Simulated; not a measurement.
# CH₃AlClFO₂: one molecule under many settings

How do the results and run time of CH₃AlClFO₂ respond when the settings are drawn wide?

Method: the settings change from run to run; program: unnamed code, Gaussian basis.

### 1 The relaxed structure

The structure was relaxed beforehand with PBE0-D4 in a triple-zeta def2 set.

9 atoms, charge 0, spin multiplicity 1.

Atoms are counted from 1 here; the program's logs count them from 0.

Bond lengths: O1–C2 1.299 Å, O1–H7 0.968 Å, C2–F3 1.289 Å, C2–O5 1.207 Å, Cl4–Al6 2.142 Å, O5–Al6 2.012 Å, Al6–H8 1.586 Å, Al6–H9 1.581 Å. Angles: C2–O1–H7 108.9°, O1–C2–F3 111.0°, O1–C2–O5 125.7°, F3–C2–O5 123.3°, C2–O5–Al6 130.2°, Cl4–Al6–O5 97.2°, Cl4–Al6–H8 114.9°, Cl4–Al6–H9 115.7°, O5–Al6–H8 99.9°, O5–Al6–H9 99.3°, H8–Al6–H9 122.4°.

### 2 B97/cc-pVDZ

Set apart from the defaults: unrestricted orbitals, the search for lower states set to off.

Contents of in.yaml:

```yaml
crystal:
  periodic: [false, false, false]
  atoms:
    - {symbol: O, position_ang: [2.305888, -0.475385, 0.733590]}
    - {symbol: C, position_ang: [1.034246, -0.224595, 0.654348]}
    - {symbol: F, position_ang: [0.433319, -0.527700, 1.753427]}
    - {symbol: Cl, position_ang: [-2.042834, -1.608839, -0.419455]}
    - {symbol: O, position_ang: [0.466298, 0.238724, -0.305132]}
    - {symbol: Al, position_ang: [-1.500578, 0.447948, -0.675971]}
    - {symbol: H, position_ang: [2.723466, -0.251599, -0.111014]}
    - {symbol: H, position_ang: [-1.905925, 1.400551, 0.525291]}
    - {symbol: H, position_ang: [-1.425279, 0.954595, -2.172185]}
basis:
  gaussian: {orbitals: cc-pVDZ}
magnetization: {spin_polarized: true, initial_magnetization: 0}
hamiltonian: {xc: {name: B97}}
scf: {lower_state_search: off}
```

Started as:

```bash
$ dft run in.yaml --threads 4 --pin off --events-out ev --progress --plain --max-ram 10444MiB
```

Log:

```text
Functional definition: B97
  name "B97"
  cite "Becke, J. Chem. Phys. 107, 8554 (1997) doi:10.1063/1.475007"
  parameter cx = 0.1943
  parameter cx0 = 0.8094
  parameter cx1 = 0.5073
  parameter cx2 = 0.7481
  parameter css0 = 0.1737
  parameter css1 = 2.3487
  parameter css2 = -2.4868
  parameter cos0 = 0.9454
  parameter cos1 = 0.7471
  parameter cos2 = -4.5961
  exchange = spin_sum(e_x_unif_s*poly(b97_u_x, cx0, cx1, cx2)) + cx*exact_x
  correlation = spin_sum(e_c_pw_same_spin*poly(b97_u_same, css0, css1, css2))
      + integral(e_c_pw_opposite_spin*poly(b97_u_opposite, cos0, cos1, cos2))
these checks for a lower state are left out or cut short: stability, starts, cluster_reference, orbital_swaps, neighbouring_geometries, increment
1020 factors; integrals over basis functions are off by at most 1.0e-3 eV
mean field evaluation 1: about -27009.0389 eV, gradient 3.8e1 eV
mean field evaluation 2: about -27002.6989 eV, gradient 5.8e1 eV
mean field evaluation 4: about -27013.9211 eV, gradient 3.2e0 eV
mean field evaluation 8: about -27014.1431 eV, gradient 4.0e-1 eV
mean field evaluation 16: about -27014.1437 eV, gradient 4.8e-5 eV
mean field -27014.14372218 eV, -992.7514709457 hartree, gradient 3.3e-6 eV, S^2 0.000000; 0 other end points of the search recorded, 0 dependent functions left out
reference -27014.14374809 eV, -992.7514718980 hartree; 32, 32 occupied and 75, 75 virtual orbitals, 1020 factors
Total energy: -27014.14374809 eV, -992.7514718980 hartree
Checks for a lower state left out: stability, starts, cluster_reference, orbital_swaps, neighbouring_geometries, increment
```

Wall time 3.2 s (4 threads of Arm Neoverse V2, shared host).

⟨S²⟩ 0.000.

### 3 RPBE/aug-pcseg-2

Set apart from the defaults: charge +1, multiplicity 2, atoms shaken by 0.15 Å, D3(BJ) dispersion, high accuracy.

Contents of in.yaml:

```yaml
crystal:
  periodic: [false, false, false]
  atoms:
    - {symbol: O, position_ang: [2.319111, -0.460431, 0.577395]}
    - {symbol: C, position_ang: [1.061863, -0.325901, 0.445042]}
    - {symbol: F, position_ang: [0.429250, -0.632685, 1.704549]}
    - {symbol: Cl, position_ang: [-2.111134, -1.749341, -0.378982]}
    - {symbol: O, position_ang: [0.494850, 0.309040, -0.360192]}
    - {symbol: Al, position_ang: [-1.622423, 0.398583, -0.710406]}
    - {symbol: H, position_ang: [2.706084, -0.423698, -0.043095]}
    - {symbol: H, position_ang: [-1.956891, 1.663307, 0.559257]}
    - {symbol: H, position_ang: [-1.607848, 1.007530, -2.013443]}
basis:
  gaussian: {orbitals: aug-pcseg-2}
total_charge: 1
magnetization: {spin_polarized: true, initial_magnetization: 1}
hamiltonian: {xc: {name: RPBE}, dispersion: d3bj}
accuracy: high
```

The command is unchanged.

Log:

```text
Functional definition: RPBE
  name "RPBE"
  cite "Hammer, Hansen & Nørskov, Phys. Rev. B 59, 7413 (1999) doi:10.1103/PhysRevB.59.7413"
  cite "Perdew, Burke & Ernzerhof, Phys. Rev. Lett. 77, 3865 (1996) doi:10.1103/PhysRevLett.77.3865"
  parameter kappa = 0.804
  parameter beta = 0.06672455060314922
  exchange = rpbe_x(kappa = kappa, mu = beta*pi^2/3)
  correlation = pbe_c(beta = beta)
5526 factors; integrals over basis functions are off by at most 3.7e-9 eV
mean field evaluation 1: about -26993.1537 eV, gradient 6.9e1 eV
mean field evaluation 2: about -26942.8575 eV, gradient 1.2e2 eV
mean field evaluation 4: about -27006.1467 eV, gradient 1.9e1 eV
mean field evaluation 8: about -27007.7496 eV, gradient 1.3e0 eV
mean field evaluation 16: about -27007.7542 eV, gradient 8.3e-3 eV
mean field evaluation 32: about -27007.7542 eV, gradient 3.8e-8 eV
mean field -27007.75420816 eV, -992.5166606367 hartree, gradient 9.0e-9 eV, S^2 0.756787; 6 other end points of the search recorded, 0 dependent functions left out
reference -27007.75421685 eV, -992.5166609559 hartree; 32, 31 occupied and 321, 322 virtual orbitals, 5526 factors
Total energy: -27008.76309721 eV, -992.5537366252 hartree
```

Run time: 59 s. Hardware: 4 threads of Arm Neoverse V2, shared host; peak memory 4.5 GiB.

⟨S²⟩ 0.757.

### 4 wPBEh/pcseg-2

Contents of in.yaml:

```yaml
crystal:
  periodic: [false, false, false]
  atoms:
    - {symbol: O, position_ang: [2.305888, -0.475385, 0.733590]}
    - {symbol: C, position_ang: [1.034246, -0.224595, 0.654348]}
    - {symbol: F, position_ang: [0.433319, -0.527700, 1.753427]}
    - {symbol: Cl, position_ang: [-2.042834, -1.608839, -0.419455]}
    - {symbol: O, position_ang: [0.466298, 0.238724, -0.305132]}
    - {symbol: Al, position_ang: [-1.500578, 0.447948, -0.675971]}
    - {symbol: H, position_ang: [2.723466, -0.251599, -0.111014]}
    - {symbol: H, position_ang: [-1.905925, 1.400551, 0.525291]}
    - {symbol: H, position_ang: [-1.425279, 0.954595, -2.172185]}
basis:
  gaussian: {orbitals: pcseg-2}
hamiltonian: {xc: {name: wPBEh}}
output: {forces: true}
```

The command is unchanged.

Log (excerpt; [...] marks lines left out):

```text
Functional definition: wPBEh
  name "wPBEh"
  cite "Heyd, Scuseria & Ernzerhof, J. Chem. Phys. 118, 8207 (2003) doi:10.1063/1.1564060"
  cite "Krukau, Vydrov, Izmaylov & Scuseria, J. Chem. Phys. 125, 224106 (2006) doi:10.1063/1.2404663"
  cite "Heyd & Scuseria, J. Chem. Phys. 120, 7274 (2004) doi:10.1063/1.1668634"
  cite "Ernzerhof & Perdew, J. Chem. Phys. 109, 3313 (1998) doi:10.1063/1.476928"
  cite "Perdew, Burke & Ernzerhof, Phys. Rev. Lett. 77, 3865 (1996) doi:10.1103/PhysRevLett.77.3865"
  parent pbe
[...]
1326 factors; their error is unknown
89 factors; integrals over basis functions are off by at most 6.1e-7 eV
[...]
mean field -27009.36541447 eV, -992.5758713764 hartree, gradient 3.7e-5 eV, S^2 0.000000; 0 other end points of the search recorded, 0 dependent functions left out
[...]
reference -27009.36546100 eV, -992.5758730861 hartree; 32, 32 occupied and 198, 198 virtual orbitals, 1326 factors
Total energy: -27009.36546100 eV, -992.5758730861 hartree
Atom 0 at     2.305888    -0.475385     0.733590 Å, force     0.047957     0.040897    -0.127729 eV/Å
Atom 1 at     1.034246    -0.224595     0.654348 Å, force     0.063036     0.005519    -0.024990 eV/Å
Atom 2 at     0.433319    -0.527700     1.753427 Å, force    -0.025537    -0.007042     0.042470 eV/Å
Atom 3 at    -2.042834    -1.608839    -0.419455 Å, force    -0.003968     0.036576    -0.012857 eV/Å
Atom 4 at     0.466298     0.238724    -0.305132 Å, force    -0.032816    -0.010260     0.027781 eV/Å
Atom 5 at    -1.500578     0.447948    -0.675971 Å, force    -0.016784     0.011515    -0.029638 eV/Å
Atom 6 at     2.723466    -0.251599    -0.111014 Å, force    -0.036250    -0.032925     0.112293 eV/Å
Atom 7 at    -1.905925     1.400551     0.525291 Å, force     0.012804    -0.026895    -0.029699 eV/Å
Atom 8 at    -1.425279     0.954595    -2.172185 Å, force    -0.008443    -0.017385     0.042369 eV/Å
Dipole moment:     1.339157     0.174470     0.177219 e Å
```

It took 4.9 s on 4 threads of Arm Neoverse V2, shared host; peak memory 0.67 GiB.

Largest force 0.142 eV/Å, dipole 6.54 D.

### 5 r2SCANh/6-31G*

This run has charge +1, multiplicity 2, relativity set to none.

in.yaml, as its differences from that of step 4:

```diff
@@ -13,4 +13,6 @@
 basis:
-  gaussian: {orbitals: pcseg-2}
-hamiltonian: {xc: {name: wPBEh}}
+  gaussian: {orbitals: "6-31G*"}
+total_charge: 1
+magnetization: {spin_polarized: true, initial_magnetization: 1}
+hamiltonian: {xc: {name: r2SCANh}, pseudopotentials: {relativity: none}}
 output: {forces: true}
```

Same command.

Log (excerpt; [...] marks lines left out):

```text
Functional definition: r2SCANh
  name "r2SCANh"
  cite "Bursch, Neugebauer, Ehlert & Grimme, J. Chem. Phys. 156, 134105 (2022) doi:10.1063/5.0086040"
  cite "Furness, Kaplan, Ning, Perdew & Sun, J. Phys. Chem. Lett. 11, 8208 (2020) doi:10.1021/acs.jpclett.0c02405"
  cite "Furness, Kaplan, Ning, Perdew & Sun, J. Phys. Chem. Lett. 11, 9248 (2020) doi:10.1021/acs.jpclett.0c03077"
  parent r2scan
[...]
946 factors; integrals over basis functions are off by at most 1.1e-3 eV
[...]
mean field -27002.32261610 eV, -992.3170533100 hartree, gradient 1.6e-5 eV, S^2 0.764731; 3 other end points of the search recorded, 0 dependent functions left out
[...]
reference -27002.32262840 eV, -992.3170537621 hartree; 32, 31 occupied and 72, 73 virtual orbitals, 946 factors
Total energy: -27002.32262840 eV, -992.3170537621 hartree
Atom 0 at     2.305888    -0.475385     0.733590 Å, force    -0.730480     0.094380     0.043646 eV/Å
Atom 1 at     1.034246    -0.224595     0.654348 Å, force     1.976755    -0.883248     1.582135 eV/Å
Atom 2 at     0.433319    -0.527700     1.753427 Å, force    -0.378507     0.007909     0.122658 eV/Å
Atom 3 at    -2.042834    -1.608839    -0.419455 Å, force    -0.139716     0.498870    -0.101458 eV/Å
Atom 4 at     0.466298     0.238724    -0.305132 Å, force    -1.819079     0.859069    -1.584921 eV/Å
Atom 5 at    -1.500578     0.447948    -0.675971 Å, force     1.323089    -1.364449     0.431476 eV/Å
Atom 6 at     2.723466    -0.251599    -0.111014 Å, force     0.371657     0.057218    -0.272385 eV/Å
Atom 7 at    -1.905925     1.400551     0.525291 Å, force    -0.396457     0.440883     0.354343 eV/Å
Atom 8 at    -1.425279     0.954595    -2.172185 Å, force    -0.207263     0.289368    -0.575495 eV/Å
Dipole moment:     0.214245     0.651549    -0.441351 e Å
```

Run time: 7.5 s. Hardware: 4 threads of Arm Neoverse V2, shared host.

Largest force 2.682 eV/Å, ⟨S²⟩ 0.765.

(Continued in part 2 of 2.)
